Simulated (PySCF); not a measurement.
# Sb2: changing the method

What do other methods print for Sb2?

Computed with PySCF 2.14.0. Level: method and basis as typed in the scripts.

6 further runs of the same task are left out: 2 for a known fault of the program, 4 that didn't finish.

### Step 1. The starting structure

Sb2: 2 atoms, charge 0, spin multiplicity 1.

Bond lengths: Sb1–Sb2 2.730 Å.

### Step 2. Base script

input.py

```python
from pyscf import gto, dft

mol = gto.M(
    atom='Sb 0 0 0; Sb 0 0 2.73',
    basis='sbkjc',
    ecp={'Sb': 'sbkjc'},
    charge=0,
    spin=0,
    symmetry=True,
    verbose=4,
)
mf = dft.RKS(mol, xc='lc_wpbe')
mf.kernel()
mf.mulliken_pop()
mf.dip_moment()
print('orbital energies (hartree):', mf.mo_energy[..., max(0, mol.nelec[1]-3):mol.nelec[0]+3].round(4))
```

Launch:

```sh
OMP_NUM_THREADS=1 python input.py
```

The log of the run, shortened:

```text
[lines on the frontier levels of each cycle are left out]
PySCF version 2.14.0

[INPUT] verbose = 4
[INPUT] num. atoms = 2
[INPUT] num. electrons = 10
[INPUT] charge = 0
[INPUT] spin (= nelec alpha-beta = 2S) = 0
[INPUT] symmetry True subgroup None
[INPUT] Mole.unit = angstrom
[INPUT] Symbol           X                Y                Z      unit          X                Y                Z       unit  Magmom
[INPUT]  1 Sb     0.000000000000   0.000000000000   0.000000000000 AA    0.000000000000   0.000000000000   0.000000000000 Bohr   0.0
[INPUT]  2 Sb     0.000000000000   0.000000000000   2.730000000000 AA    0.000000000000   0.000000000000   5.158952320063 Bohr   0.0

nuclear repulsion = 4.84594515494506
point group symmetry = Dooh
symmetry origin: [0.         0.         2.57947616]
symmetry axis x: [1. 0. 0.]
symmetry axis y: [0. 1. 0.]
symmetry axis z: [0. 0. 1.]
num. orbitals of irrep A1g = 4
num. orbitals of irrep E1gx = 2
num. orbitals of irrep E1gy = 2
num. orbitals of irrep A1u = 4
num. orbitals of irrep E1uy = 2
num. orbitals of irrep E1ux = 2
number of shells = 8
number of NR pGTOs = 40
number of NR cGTOs = 16
basis = sbkjc
ecp = {'Sb': 'sbkjc'}

******** <class 'pyscf.dft.rks_symm.SymAdaptedRKS'> ********
method = SymAdaptedRKS
initial guess = minao
damping factor = 0
level_shift factor = 0
DIIS = <class 'pyscf.scf.diis.CDIIS'>
diis_start_cycle = 1
diis_space = 8
diis_damp = 0
SCF conv_tol = 1e-09
SCF conv_tol_grad = None
SCF max_cycles = 50
direct_scf = True
direct_scf_tol = 1e-13
XC library pyscf.dft.libxc version 7.0.0
    S. Lehtola, C. Steigemann, M. J.T. Oliveira, and M. A.L. Marques.,  SoftwareX 7, 1–5 (2018)
XC functionals = lc_wpbe
    O. A. Vydrov and G. E. Scuseria.,  J. Chem. Phys. 125, 234109 (2006)
radial grids:
    Treutler-Ahlrichs [JCP 102, 346 (1995); DOI:10.1063/1.469408] (M4) radial grids

becke partition: Becke, JCP 88, 2547 (1988); DOI:10.1063/1.454033
pruning grids: <function nwchem_prune>
grids dens level: 3
symmetrized grids: True
atomic radii adjust function: <function treutler_atomic_radii_adjust>
small_rho_cutoff = 0
Freeze 0 electrons in irreps []
    10 free electrons in irreps A1g E1gx E1gy A1u E1uy E1ux
Set gradient conv threshold to 3.16228e-05
Initial guess from minao.
tot grids = 43920
init E= -10.3360463184751
cycle= 1 E= -10.8656161605074  delta_E= -0.53  |g|= 0.0397  |ddm|= 2.23
cycle= 2 E= -10.866830055058  delta_E= -0.00121  |g|= 0.00789  |ddm|= 0.139
cycle= 3 E= -10.8668889276575  delta_E= -5.89e-05  |g|= 0.00116  |ddm|= 0.0341
cycle= 4 E= -10.8668905565299  delta_E= -1.63e-06  |g|= 0.000167  |ddm|= 0.00602
cycle= 5 E= -10.8668905905097  delta_E= -3.4e-08  |g|= 1.5e-05  |ddm|= 0.000987
cycle= 6 E= -10.8668905907533  delta_E= -2.44e-10  |g|= 5.08e-07  |ddm|= 8.91e-05
Extra cycle  E= -10.8668905907535  delta_E= -1.6e-13  |g|= 8.69e-08  |ddm|= 1.35e-06
converged SCF energy = -10.8668905907535
 ** Mulliken pop  **
pop of  0 Sb 5s           1.68053
pop of  0 Sb 6s           0.30042
pop of  0 Sb 5px          0.73134
pop of  0 Sb 5py          0.73134
pop of  0 Sb 5pz          0.95434
pop of  0 Sb 6px          0.26866
pop of  0 Sb 6py          0.26866
pop of  0 Sb 6pz          0.06471
pop of  1 Sb 5s           1.68053
pop of  1 Sb 6s           0.30042
pop of  1 Sb 5px          0.73134
pop of  1 Sb 5py          0.73134
pop of  1 Sb 5pz          0.95434
pop of  1 Sb 6px          0.26866
pop of  1 Sb 6py          0.26866
pop of  1 Sb 6pz          0.06471
 ** Mulliken atomic charges  **
charge of    0Sb =     -0.00000
charge of    1Sb =     -0.00000
Dipole moment(X, Y, Z, Debye):  0.00000,  0.00000, -0.00000
orbital energies (hartree): [-0.3483 -0.3127 -0.3127 -0.0714 -0.0714  0.0323]
```

Wall time 1.1 s (1 thread of Arm Neoverse V1, shared host); peak memory 0.14 GiB.

Base result: E(SCF) = -10.866891 Eh, 6 cycles, μ = 0.00 D.

The bond length is a typed value, not an optimised one.

### Step 3. Pbe0

Edit 1 changes functional: lc_wpbe → pbe0.

input.py: that of step 2 with these lines changed.

```diff
@@ -11,3 +11,3 @@
 )
-mf = dft.RKS(mol, xc='lc_wpbe')
+mf = dft.RKS(mol, xc='pbe0')
 mf.kernel()
```

Launch:

```sh
OMP_NUM_THREADS=1 python input.py
```

The log of the run, shortened:

```text
[lines on the frontier levels of each cycle are left out]
[... 47 set-up lines left out, the same as in an earlier log ...]
XC functionals = pbe0
    C. Adamo and V. Barone.,  J. Chem. Phys. 110, 6158 (1999)
    M. Ernzerhof and G. E. Scuseria.,  J. Chem. Phys. 110, 5029 (1999)
[... 14 set-up lines left out, the same as in an earlier log ...]
init E= -10.5419753836791
cycle= 1 E= -10.8860941205998  delta_E= -0.344  |g|= 0.0878  |ddm|= 2.29
cycle= 2 E= -10.8924350773623  delta_E= -0.00634  |g|= 0.023  |ddm|= 0.425
cycle= 3 E= -10.8928379422118  delta_E= -0.000403  |g|= 0.000638  |ddm|= 0.0798
cycle= 4 E= -10.8928382085604  delta_E= -2.66e-07  |g|= 7.02e-05  |ddm|= 0.00224
cycle= 5 E= -10.8928382125091  delta_E= -3.95e-09  |g|= 3.09e-06  |ddm|= 0.00024
cycle= 6 E= -10.8928382125201  delta_E= -1.11e-11  |g|= 8.7e-08  |ddm|= 1.92e-05
Extra cycle  E= -10.8928382125201  delta_E= 1.07e-14  |g|= 2.14e-08  |ddm|= 4.27e-07
converged SCF energy = -10.8928382125201
 ** Mulliken pop  **
pop of  0 Sb 5s           1.70955
pop of  0 Sb 6s           0.29554
pop of  0 Sb 5px          0.74020
pop of  0 Sb 5py          0.74020
pop of  0 Sb 5pz          0.93209
pop of  0 Sb 6px          0.25980
pop of  0 Sb 6py          0.25980
pop of  0 Sb 6pz          0.06283
pop of  1 Sb 5s           1.70955
pop of  1 Sb 6s           0.29554
pop of  1 Sb 5px          0.74020
pop of  1 Sb 5py          0.74020
pop of  1 Sb 5pz          0.93209
pop of  1 Sb 6px          0.25980
pop of  1 Sb 6py          0.25980
pop of  1 Sb 6pz          0.06283
 ** Mulliken atomic charges  **
charge of    0Sb =     -0.00000
charge of    1Sb =     -0.00000
Dipole moment(X, Y, Z, Debye):  0.00000,  0.00000, -0.00000
orbital energies (hartree): [-0.2682 -0.241  -0.241  -0.128  -0.128  -0.0311]
```

Run time: 0.93 s. Hardware: 1 thread of Arm Neoverse V1, shared host.

Outcome: E(SCF) = -10.892838 Eh, 6 cycles, μ = 0.00 D.

### Step 4. Gradient

Edit 2 changes step after the SCF: analyze → gradient.

input.py: that of step 2 with these lines changed.

```diff
@@ -13,3 +13,5 @@
 mf.kernel()
-mf.mulliken_pop()
+g = mf.nuc_grad_method()
+g.grid_response = True
+g.kernel()
 mf.dip_moment()
```

Launch:

```sh
OMP_NUM_THREADS=1 python input.py
```

The log of the run, shortened:

```text
[lines on the frontier levels of each cycle are left out]
[... 63 set-up lines left out, the same as in an earlier log ...]
init E= -10.3360463184751
cycle= 1 E= -10.8656161605074  delta_E= -0.53  |g|= 0.0397  |ddm|= 2.23
cycle= 2 E= -10.866830055058  delta_E= -0.00121  |g|= 0.00789  |ddm|= 0.139
cycle= 3 E= -10.8668889276575  delta_E= -5.89e-05  |g|= 0.00116  |ddm|= 0.0341
cycle= 4 E= -10.8668905565299  delta_E= -1.63e-06  |g|= 0.000167  |ddm|= 0.00602
cycle= 5 E= -10.8668905905097  delta_E= -3.4e-08  |g|= 1.5e-05  |ddm|= 0.000987
cycle= 6 E= -10.8668905907533  delta_E= -2.44e-10  |g|= 5.08e-07  |ddm|= 8.91e-05
Extra cycle  E= -10.8668905907535  delta_E= -1.6e-13  |g|= 8.69e-08  |ddm|= 1.35e-06
converged SCF energy = -10.8668905907535

******** <class 'pyscf.grad.rks.Gradients'> for <class 'pyscf.dft.rks_symm.SymAdaptedRKS'> ********
unit = Eh/Bohr
grid_response = True

WARN: Unable to to identify input symmetry using original axes.
Different symmetry axes will be used.

--------------- SymAdaptedRKS gradients ---------------
         x                y                z
0 Sb     0.0000000000     0.0000000000    -0.0718659090
1 Sb     0.0000000000     0.0000000000     0.0718659090
----------------------------------------------
Dipole moment(X, Y, Z, Debye):  0.00000,  0.00000, -0.00000
orbital energies (hartree): [-0.3483 -0.3127 -0.3127 -0.0714 -0.0714  0.0323]
```

It took 1.6 s on 1 thread of Arm Neoverse V1, shared host; peak memory 0.19 GiB.

This run: E(SCF) = -10.866891 Eh (no change), 6 cycles, μ = 0.00 D, gradient on the second atom 0.0719 Eh/bohr.

### Step 5. Wb97x

Edit 3 changes functional: lc_wpbe → wb97x.

input.py: that of step 2 with these lines changed.

```diff
@@ -11,3 +11,3 @@
 )
-mf = dft.RKS(mol, xc='lc_wpbe')
+mf = dft.RKS(mol, xc='wb97x')
 mf.kernel()
```

Launch:

```sh
OMP_NUM_THREADS=1 python input.py
```

The log of the run, shortened:

```text
[lines on the frontier levels of each cycle are left out]
[... 47 set-up lines left out, the same as in an earlier log ...]
XC functionals = wb97x
    J.-D. Chai and M. Head-Gordon.,  J. Chem. Phys. 128, 084106 (2008)
[... 14 set-up lines left out, the same as in an earlier log ...]
init E= -10.3240570168585
cycle= 1 E= -10.8426071506762  delta_E= -0.519  |g|= 0.0363  |ddm|= 2.22
cycle= 2 E= -10.8436470678376  delta_E= -0.00104  |g|= 0.0065  |ddm|= 0.131
cycle= 3 E= -10.8436881397228  delta_E= -4.11e-05  |g|= 0.00118  |ddm|= 0.0275
cycle= 4 E= -10.8436899141086  delta_E= -1.77e-06  |g|= 0.000169  |ddm|= 0.00637
cycle= 5 E= -10.8436899489619  delta_E= -3.49e-08  |g|= 1.15e-05  |ddm|= 0.00103
cycle= 6 E= -10.8436899491059  delta_E= -1.44e-10  |g|= 4.5e-07  |ddm|= 7.09e-05
Extra cycle  E= -10.843689949106  delta_E= -1.31e-13  |g|= 8.31e-08  |ddm|= 1.26e-06
converged SCF energy = -10.843689949106
 ** Mulliken pop  **
pop of  0 Sb 5s           1.69095
pop of  0 Sb 6s           0.29222
pop of  0 Sb 5px          0.73141
pop of  0 Sb 5py          0.73141
pop of  0 Sb 5pz          0.94684
pop of  0 Sb 6px          0.26859
pop of  0 Sb 6py          0.26859
pop of  0 Sb 6pz          0.06999
pop of  1 Sb 5s           1.69095
pop of  1 Sb 6s           0.29222
pop of  1 Sb 5px          0.73141
pop of  1 Sb 5py          0.73141
pop of  1 Sb 5pz          0.94684
pop of  1 Sb 6px          0.26859
pop of  1 Sb 6py          0.26859
pop of  1 Sb 6pz          0.06999
 ** Mulliken atomic charges  **
charge of    0Sb =     -0.00000
charge of    1Sb =     -0.00000
Dipole moment(X, Y, Z, Debye):  0.00000,  0.00000, -0.00000
orbital energies (hartree): [-0.3373 -0.3058 -0.3058 -0.0705 -0.0705  0.0308]
```

Run time: 0.97 s. Hardware: 1 thread of Arm Neoverse V1, shared host.

This run: E(SCF) = -10.843690 Eh, 6 cycles, μ = 0.00 D.

### Step 6. MP2 (RHF)

Edit 4 changes step after the SCF: analyze → mp2; SCF type: RKS → RHF; functional: lc_wpbe → none (Hartree–Fock).

input.py: that of step 2 with these lines changed.

```diff
@@ -1,2 +1,2 @@
-from pyscf import gto, dft
+from pyscf import gto, scf, mp
 
@@ -11,5 +11,5 @@
 )
-mf = dft.RKS(mol, xc='lc_wpbe')
+mf = scf.RHF(mol)
 mf.kernel()
-mf.mulliken_pop()
+mp.MP2(mf).kernel()
 mf.dip_moment()
```

Launch:

```sh
OMP_NUM_THREADS=1 python input.py
```

The log of the run, shortened:

```text
[lines on the frontier levels of each cycle are left out]
[... 31 set-up lines left out, the same as in an earlier log ...]
******** <class 'pyscf.scf.hf_symm.SymAdaptedRHF'> ********
method = SymAdaptedRHF
[... 16 set-up lines left out, the same as in an earlier log ...]
init E= -9.95640836747375
cycle= 1 E= -10.5349051986215  delta_E= -0.578  |g|= 0.0538  |ddm|=  2.3
cycle= 2 E= -10.5374986947253  delta_E= -0.00259  |g|= 0.0118  |ddm|= 0.199
cycle= 3 E= -10.5376302950408  delta_E= -0.000132  |g|= 0.00206  |ddm|= 0.0461
cycle= 4 E= -10.5376352135051  delta_E= -4.92e-06  |g|= 0.000283  |ddm|= 0.00973
cycle= 5 E= -10.5376353036261  delta_E= -9.01e-08  |g|= 2.35e-05  |ddm|= 0.00147
cycle= 6 E= -10.5376353042558  delta_E= -6.3e-10  |g|= 8.79e-07  |ddm|= 0.000146
Extra cycle  E= -10.5376353042563  delta_E= -4.9e-13  |g|= 1.66e-07  |ddm|= 2.33e-06
converged SCF energy = -10.5376353042563

******** <class 'pyscf.mp.mp2.RMP2'> ********
nocc = 5, nmo = 16
E(RMP2) = -10.6691565779538  E_corr = -0.131521273697494
E(SCS-RMP2) = -10.6655960258178  E_corr = -0.127960721561422
E_corr(same-spin) = -0.0344593925487357
E_corr(oppo-spin) = -0.0970618811487587
Dipole moment(X, Y, Z, Debye):  0.00000,  0.00000, -0.00000
orbital energies (hartree): [-0.3339 -0.2883 -0.2883 -0.0426 -0.0426  0.0595]
```

It took 0.81 s on 1 thread of Arm Neoverse V1, shared host.

This run: E(SCF) = -10.537635 Eh, 6 cycles, E(MP2) − E(SCF) = -0.13152 Eh, μ = 0.00 D (of the SCF density).

### Step 7. Mn15

Edit 5 changes functional: lc_wpbe → mn15.

input.py: that of step 2 with these lines changed.

```diff
@@ -11,3 +11,3 @@
 )
-mf = dft.RKS(mol, xc='lc_wpbe')
+mf = dft.RKS(mol, xc='mn15')
 mf.kernel()
```

Launch:

```sh
OMP_NUM_THREADS=1 python input.py
```

The log of the run, shortened:

```text
[lines on the frontier levels of each cycle are left out]
[... 47 set-up lines left out, the same as in an earlier log ...]
XC functionals = mn15
    H. S. Yu, X. He, S. L. Li, and D. G. Truhlar.,  Chem. Sci. 7, 5032-5051 (2016)
    H. S. Yu, X. He, S. L. Li, and D. G. Truhlar.,  Chem. Sci. 7, 5032-5051 (2016)
[... 14 set-up lines left out, the same as in an earlier log ...]
init E= -10.3978303532923
cycle= 1 E= -10.7883714584199  delta_E= -0.391  |g|= 0.069  |ddm|= 2.26
cycle= 2 E= -10.7916951304166  delta_E= -0.00332  |g|= 0.0157  |ddm|= 0.282
cycle= 3 E= -10.7918647573365  delta_E= -0.00017  |g|= 0.00103  |ddm|= 0.0473
cycle= 4 E= -10.7918662240594  delta_E= -1.47e-06  |g|= 7.03e-05  |ddm|= 0.00646
cycle= 5 E= -10.7918662280117  delta_E= -3.95e-09  |g|= 5.07e-06  |ddm|= 0.00033
cycle= 6 E= -10.7918662280385  delta_E= -2.69e-11  |g|= 3.08e-07  |ddm|= 3.13e-05
Extra cycle  E= -10.7918662280386  delta_E= -7.82e-14  |g|= 6.31e-08  |ddm|= 1.35e-06
converged SCF energy = -10.7918662280386
 ** Mulliken pop  **
pop of  0 Sb 5s           1.71254
pop of  0 Sb 6s           0.28276
pop of  0 Sb 5px          0.72028
pop of  0 Sb 5py          0.72028
pop of  0 Sb 5pz          0.93054
pop of  0 Sb 6px          0.27972
pop of  0 Sb 6py          0.27972
pop of  0 Sb 6pz          0.07416
pop of  1 Sb 5s           1.71254
pop of  1 Sb 6s           0.28276
pop of  1 Sb 5px          0.72028
pop of  1 Sb 5py          0.72028
pop of  1 Sb 5pz          0.93054
pop of  1 Sb 6px          0.27972
pop of  1 Sb 6py          0.27972
pop of  1 Sb 6pz          0.07416
 ** Mulliken atomic charges  **
charge of    0Sb =     -0.00000
charge of    1Sb =     -0.00000
Dipole moment(X, Y, Z, Debye):  0.00000,  0.00000, -0.00000
orbital energies (hartree): [-0.2764 -0.2505 -0.2505 -0.1085 -0.1085 -0.0168]
```

Run time: 1.1 s. Hardware: 1 thread of Arm Neoverse V1, shared host.

Outcome: E(SCF) = -10.791866 Eh, 6 cycles, μ = 0.00 D.

### Step 8. All runs together

| run | E(SCF) (hartree) | from base (eV) | cycles | gap (eV) | after the SCF |
| --- | --- | --- | --- | --- | --- |
| base | -10.866891 | 0 | 6 | 6.57 | n/a |
| pbe0 | -10.892838 | not comparable | 6 | 3.07 | n/a |
| gradient | -10.866891 | 0.0000 | 6 | 6.57 | n/a |
| wb97x | -10.843690 | not comparable | 6 | 6.40 | n/a |
| MP2 (RHF) | -10.537635 | not comparable | 6 | 6.69 | MP2 correlation -3.579 eV |
| mn15 | -10.791866 | not comparable | 6 | 3.86 | n/a |

Wall time on 1 thread of Arm Neoverse V1, shared host, start-up included: base 1.1 s; pbe0 0.93 s; gradient 1.6 s; wb97x 0.97 s; MP2 (RHF) 0.81 s; mn15 1.1 s.

The gap between the frontier levels is 3.1 eV with pbe0 (25 % exact exchange) and 3.9 eV with mn15 (44 %): exact exchange opens it. A lower total energy from another functional means nothing by itself.
